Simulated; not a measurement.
# AlN with one N vacancy: a line through a two-coordinate scan, part 2 of 2

One line of a two-coordinate grid on AlN with one N vacancy (11 atoms in the cell, cell charge +3): shift of N10 across the path, along a normal is varied, at path of N10 from its site (0) to the vacancy (1), 2.836 Å = 0.125.

DFT PBE, scalar-relativistic, plane waves, PAW. Earlier steps stand in the parts before.

### Step 6. Changed: mp_grid.grid [3, 3, 3], ecutwfc left out

Contents of input.yaml:

```yaml
crystal:
  lattice:
    - [1.6567491603, 2.8695737211, -4.1874629538]
    - [1.6567491603, -2.8695737211, -4.1874629538]
    - [-3.3134983206, 0.0, -4.1874629538]
  atoms:
    - { symbol: Al, position: [0.75, 0.0833333333, 0.4166666667] }
    - { symbol: Al, position: [0.4166666667, 0.75, 0.0833333333] }
    - { symbol: Al, position: [0.0833333333, 0.4166666667, 0.75] }
    - { symbol: Al, position: [0.9166666667, 0.5833333333, 0.25] }
    - { symbol: Al, position: [0.5833333333, 0.25, 0.9166666667] }
    - { symbol: Al, position: [0.25, 0.9166666667, 0.5833333333] }
    - { symbol: "N", position: [0.5833333333, 0.9166666667, 0.25] }
    - { symbol: "N", position: [0.25, 0.5833333333, 0.9166666667] }
    - { symbol: "N", position: [0.75, 0.4166666667, 0.0833333333] }
    - { symbol: "N", position: [0.4529383459, 0.1229598459, 0.7929813459] }
    - { symbol: "N", position: [0.0833333333, 0.75, 0.4166666667] }
total_charge: 3
kpoints:
  mp_grid: { grid: [3, 3, 3] }
hamiltonian:
  xc: pbe
  pseudopotentials: { kind: paw, paw: { folder: soft_1 } }
scf:
  occupations: { method: gaussian, width: 0.05 }
output:
  forces: true
  eigenvalues: true
  stress: true
```

Started as:

```bash
$ dft run input.yaml --threads 4 --pin off --max-ram 8192MiB --backend cpu --events-out ev --progress --plain --runs-dir out
```

The program printed (excerpt; [...] marks lines left out):

```text
Warning: RAYON_NUM_THREADS=4 ignored (pool sized by the plan → 4); use --threads N
[...]
Pseudopotentials: kind: paw
Pseudopotential: Al, paw, valence charge 3, recommended cutoff 420 eV (normal), <dir>
Pseudopotential: N, paw, valence charge 5, recommended cutoff 420 eV (normal), <dir>
Functional definition: PBE
[...]
Crystal: 11 atoms, lattice volume = 119.447 Å³
Basis set: ecut = 420 eV, 2323 PW (Γ), exchange–correlation on 72×72×72 points (8 copies of the dense FFT grid, shifted against one another)
Bands: 31, of which v1, the nominal top of the filled ones, is band 20 counted from 1 (19 counted from 0)
Symmetry: 1 space group operations
Space group: P1 (ITA 1), of the structure as read, at distance tolerance 4.9e-5 Å
k-points: 14 of 27 (time reversal used)
[...]
SCF iter   1: F=—  HF=-5202.622120 eV  |F-HF|=—  |Δ(HF+E_count)|=         —  Δρ=2.22e-1  dr2=8.24e1  ethr=3.10e-3  ⟨swp⟩=6.6  Hψ=2156  notcnv=0  defer=15
[...]
SCF converged after 11 iterations
Free energy (F): -5179.033447 eV
[...]
E sigma→0 (E₀):  -5179.031868 eV
Entropy (-TS):   -0.003159 eV (-0.287 meV/atom)
Fermi energy:    7.375635 eV
[...]
--- Forces (eV/Å), atoms counted from 1 ---
  atom   1  Al    -0.41969987    -0.25322686     2.28756333
  atom   2  Al     0.26124148     0.08639056    -0.31508630
  atom   3  Al     0.00775227     0.09226325    -3.00151073
  atom   4  Al     1.95644519    -1.03202381     0.11368360
  atom   5  Al    -1.91206956    -0.97687884    -8.07062906
  atom   6  Al    -0.00267051     2.10553333     0.86190959
  atom   7  N     -1.51635532     0.19645366    -1.20459667
  atom   8  N      0.59442153    -1.49484837    -1.52310364
[...]
--- Stress (GPa, compression-positive) ---
       22.360409      -0.974551       0.137456
       -0.974548      25.199214      -0.906743
        0.137456      -0.906742      38.165670
  P = ⅓ Tr σ = 28.5751 GPa (285.751 kbar)
--- Band table (eV; the first three rows and the last of 14) ---
[...]
```

Wall time 2.4 s (4 threads of Arm Neoverse V1, shared host); peak memory 0.36 GiB.

| run | ending | energy change | pressure (GPa) | gap (eV) | force (eV/Å) | cycles | time |
| --- | --- | --- | --- | --- | --- | --- | --- |
| step 5 | converged | 0 | 28.5 | 0.00 | 11.15 | 10 | 18 s |
| variant | converged | +3.7 meV/atom | 28.6 | 0.00 | 11.07 | 11 | 2.4 s |

Changing the k-point mesh moves the energy by +3.7 meV/atom, and the largest force goes from 11.15 to 11.07 eV/Å. Sampling errors of the energy have no fixed sign. These settings are too coarse to quote as the system's properties.

### Step 7. Grid point (0.125, −0.175 Å)

Contents of input.yaml:

```yaml
crystal:
  lattice:
    - [1.6567491603, 2.8695737211, -4.1874629538]
    - [1.6567491603, -2.8695737211, -4.1874629538]
    - [-3.3134983206, 0.0, -4.1874629538]
  atoms:
    - { symbol: Al, position: [0.75, 0.0833333333, 0.4166666667] }
    - { symbol: Al, position: [0.4166666667, 0.75, 0.0833333333] }
    - { symbol: Al, position: [0.0833333333, 0.4166666667, 0.75] }
    - { symbol: Al, position: [0.9166666667, 0.5833333333, 0.25] }
    - { symbol: Al, position: [0.5833333333, 0.25, 0.9166666667] }
    - { symbol: Al, position: [0.25, 0.9166666667, 0.5833333333] }
    - { symbol: "N", position: [0.5833333333, 0.9166666667, 0.25] }
    - { symbol: "N", position: [0.25, 0.5833333333, 0.9166666667] }
    - { symbol: "N", position: [0.75, 0.4166666667, 0.0833333333] }
    - { symbol: "N", position: [0.4660525063, 0.1135632563, 0.7610740063] }
    - { symbol: "N", position: [0.0833333333, 0.75, 0.4166666667] }
total_charge: 3
basis:
  ecutwfc: 420
kpoints:
  mp_grid: { grid: [6, 6, 6] }
hamiltonian:
  xc: pbe
  pseudopotentials: { kind: paw, paw: { folder: soft_1 } }
scf:
  occupations: { method: gaussian, width: 0.05 }
output:
  forces: true
  stress: true
  eigenvalues: true
```

Started as:

```bash
$ dft run input.yaml --threads 4 --pin off --max-ram 8192MiB --backend cpu --events-out ev --progress --plain --runs-dir out
```

The program printed (excerpt; [...] marks lines left out):

```text
[...]
SCF converged after 10 iterations
Free energy (F): -5180.168216 eV
[...]
E sigma→0 (E₀):  -5180.166084 eV
Entropy (-TS):   -0.004263 eV (-0.388 meV/atom)
Fermi energy:    7.376646 eV
[...]
--- Forces (eV/Å), atoms counted from 1 ---
  atom   1  Al     0.43292496     0.29975551     2.74473184
  atom   2  Al     0.52067128     0.01646178    -0.33765896
  atom   3  Al     0.22609351     0.32707630    -3.14064002
  atom   4  Al     2.03730273    -1.14482084     0.02200506
  atom   5  Al    -2.16305094    -1.15353246    -3.55529625
  atom   6  Al     0.06960230     2.32940996     0.59974996
  atom   7  N     -1.10755294     0.00288517    -0.63591252
  atom   8  N      0.39630647    -1.07994670    -1.22770119
[...]
--- Stress (GPa, compression-positive) ---
       24.104232       0.726898       2.564074
        0.726882      24.540172      -0.103480
        2.564075      -0.103473      28.252754
  P = ⅓ Tr σ = 25.6324 GPa (256.324 kbar)
--- Band table (eV; the first three rows and the last of 112) ---
[...]
```

It took 14 s on 4 threads of Arm Neoverse V1, shared host; peak memory 0.58 GiB.

### Step 8. The run at (0.125, 0.000 Å)

Edit input.yaml of step 7 so:

```diff
@@ -15,3 +15,3 @@
     - { symbol: "N", position: [0.75, 0.4166666667, 0.0833333333] }
-    - { symbol: "N", position: [0.4660525063, 0.1135632563, 0.7610740063] }
+    - { symbol: "N", position: [0.4791666667, 0.1041666667, 0.7291666667] }
     - { symbol: "N", position: [0.0833333333, 0.75, 0.4166666667] }
@@ -31 +31,5 @@
   eigenvalues: true
+  write_density: true
+  write_potential: true
+  elf: true
+  volumetric_format: npy
```

Started as:

```bash
$ dft run input.yaml --threads 4 --pin off --max-ram 8192MiB --backend cpu --events-out ev --progress --plain --runs-dir out
```

The program printed (excerpt; [...] marks lines left out):

```text
[...]
SCF converged after 10 iterations
Free energy (F): -5180.318948 eV
[...]
E sigma→0 (E₀):  -5180.317217 eV
Entropy (-TS):   -0.003463 eV (-0.315 meV/atom)
Fermi energy:    7.351152 eV
[...]
--- Forces (eV/Å), atoms counted from 1 ---
  atom   1  Al     2.97660937     1.75062699     3.29293349
  atom   2  Al     0.75206414     0.04810869    -0.32128348
  atom   3  Al     0.40881840     0.50313578    -3.12071600
  atom   4  Al     2.05037669    -1.20910041     0.00409089
  atom   5  Al    -2.01466119    -1.03092535    -1.14550459
  atom   6  Al     0.17481240     2.45460810     0.39073279
  atom   7  N     -0.67541545    -0.09445695     0.00976640
  atom   8  N      0.26332657    -0.68899884    -0.89956556
[...]
--- Stress (GPa, compression-positive) ---
       28.558718       3.869169       3.867838
        3.869187      24.648582       0.378605
        3.867825       0.378593      22.389601
  P = ⅓ Tr σ = 25.1990 GPa (251.990 kbar)
--- Band table (eV; the first three rows and the last of 112) ---
[...]
```

Run time: 18 s. Hardware: 4 threads of Arm Neoverse V1, shared host; peak memory 0.6 GiB.

### Step 9. Grid point (0.125, 0.350 Å)

Edit input.yaml of step 8 so:

```diff
@@ -15,3 +15,3 @@
     - { symbol: "N", position: [0.75, 0.4166666667, 0.0833333333] }
-    - { symbol: "N", position: [0.4791666667, 0.1041666667, 0.7291666667] }
+    - { symbol: "N", position: [0.5053949875, 0.0853734874, 0.6653519874] }
     - { symbol: "N", position: [0.0833333333, 0.75, 0.4166666667] }
```

Started as:

```bash
$ dft run input.yaml --threads 4 --pin off --max-ram 8192MiB --backend cpu --events-out ev --progress --plain --runs-dir out
```

The program printed (excerpt; [...] marks lines left out):

```text
[...]
SCF converged after 9 iterations
Free energy (F): -5176.827771 eV
[...]
E sigma→0 (E₀):  -5176.826827 eV
Entropy (-TS):   -0.001887 eV (-0.172 meV/atom)
Fermi energy:    7.368184 eV
[...]
--- Forces (eV/Å), atoms counted from 1 ---
  atom   1  Al    18.34307306    10.58950452     2.96852101
  atom   2  Al     0.84428424     0.29273720     0.03272140
  atom   3  Al     0.73400762     0.43415762    -2.86667913
  atom   4  Al     1.97595170    -1.13447451    -0.03259487
  atom   5  Al    -1.44306973    -0.72210203     0.02439280
  atom   6  Al     0.27835141     2.50457599     0.32020000
  atom   7  N      0.20871311    -0.16000603     1.36488767
  atom   8  N      0.12184559    -0.01305526    -0.28866720
[...]
--- Stress (GPa, compression-positive) ---
       51.890967      17.713965       1.930704
       17.714029      30.716563      -1.211366
        1.930706      -1.211363      18.066933
  P = ⅓ Tr σ = 33.5582 GPa (335.582 kbar)
--- Band table (eV; the first three rows and the last of 112) ---
[...]
```

Wall time 18 s (4 threads of Arm Neoverse V1, shared host); peak memory 0.6 GiB.

### Step 10. Point (0.125, 0.525 Å)

Edit input.yaml of step 9 so:

```diff
@@ -15,3 +15,3 @@
     - { symbol: "N", position: [0.75, 0.4166666667, 0.0833333333] }
-    - { symbol: "N", position: [0.5053949875, 0.0853734874, 0.6653519874] }
+    - { symbol: "N", position: [0.5185091479, 0.0759768978, 0.6334446478] }
     - { symbol: "N", position: [0.0833333333, 0.75, 0.4166666667] }
@@ -31,5 +31 @@
   eigenvalues: true
-  write_density: true
-  write_potential: true
-  elf: true
-  volumetric_format: npy
```

Started as:

```bash
$ dft run input.yaml --threads 4 --pin off --max-ram 8192MiB --backend cpu --events-out ev --progress --plain --runs-dir out
```

The program printed (excerpt; [...] marks lines left out):

```text
[...]
SCF converged after 10 iterations
Free energy (F): -5172.318720 eV
[...]
E sigma→0 (E₀):  -5172.318284 eV
Entropy (-TS):   -0.000873 eV (-0.079 meV/atom)
Fermi energy:    7.374221 eV
[...]
--- Forces (eV/Å), atoms counted from 1 ---
  atom   1  Al    34.90512356    20.21423457    -0.60127461
  atom   2  Al     0.60863859     0.45886837     0.37502339
  atom   3  Al     0.80908093     0.17871708    -2.65979846
  atom   4  Al     1.88123078    -0.96459630    -0.07588033
  atom   5  Al    -1.16422666    -0.67335448    -0.30235519
  atom   6  Al     0.17906522     2.36514178     0.42522872
  atom   7  N      0.64062739    -0.11656703     1.95001623
  atom   8  N      0.09793640     0.28178209    -0.01871554
[...]
--- Stress (GPa, compression-positive) ---
       73.936339      30.196964      -4.471527
       30.196971      37.912585      -5.135828
       -4.471543      -5.135837      18.633507
  P = ⅓ Tr σ = 43.4941 GPa (434.941 kbar)
--- Band table (eV; the first three rows and the last of 112) ---
[...]
```

Wall time 14 s (4 threads of Arm Neoverse V1, shared host); peak memory 0.59 GiB.

### Step 11. What came out

This closing draws on all 2 parts.

| shift of N10 across the path, along a normal (Å) | step | energy (eV) | slope (eV per Å) | band gap on the k-mesh (eV) | largest force on an atom (eV/Å) |
| --- | --- | --- | --- | --- | --- |
| −0.700 | 3 | 6.0 | −18.3 | 0.000 | 28.7 |
| −0.525 | 4 | 3.2 | −13.8 | 0.000 | 18.7 |
| −0.350 | 5 | 1.2 | −8.8 | 0.000 | 11.2 |
| −0.175 | 7 | 0.15 | −3.7 | 0.000 | 5.6 |
| 0.000 | 8 | 0.0 | 2.1 | 0.000 | 4.9 |
| 0.175 | – | 1.0 | 9.6 | 0.000 | 12.3 |
| 0.350 | 9 | 3.5 | 19.5 | 0.033 | 25.0 |
| 0.525 | 10 | 8.0 | 32.5 | 0.041 | 44.9 |

Energies count from the lowest point of the line. Rows without a step come from runs not printed here or follow by symmetry. Slopes come from the forces (and the stress, where the cell changes), not from differences of energies.

| run | outcome |
| --- | --- |
| step 6, run with mp_grid.grid [3, 3, 3], ecutwfc left out (against step 5) | +3.7 meV/atom; the largest force goes from 11.15 to 11.07 eV/Å |

Along the line the energy is lowest at 0.000 Å. Energies and slopes round the minimum, fitted together, put the minimum at −0.0604 Å, with a curvature of about 34 eV per Å². The highest point computed, at 0.525 Å, lies 8.0 eV above the lowest. The gap on the mesh reads zero on part of the line; semilocal functionals close small gaps early. This is one cut through a surface in two coordinates; the map's lowest point lies off it. The cell is charged and small, and no correction for images or background is made. The gap on the mesh closes on part of the grid. The final runs have no spin polarisation, so no magnetic state was tried and one may lie lower. Where forces pass 15 eV/Å atoms stand far too close, the PAW spheres overlap strongly and those numbers are rough.
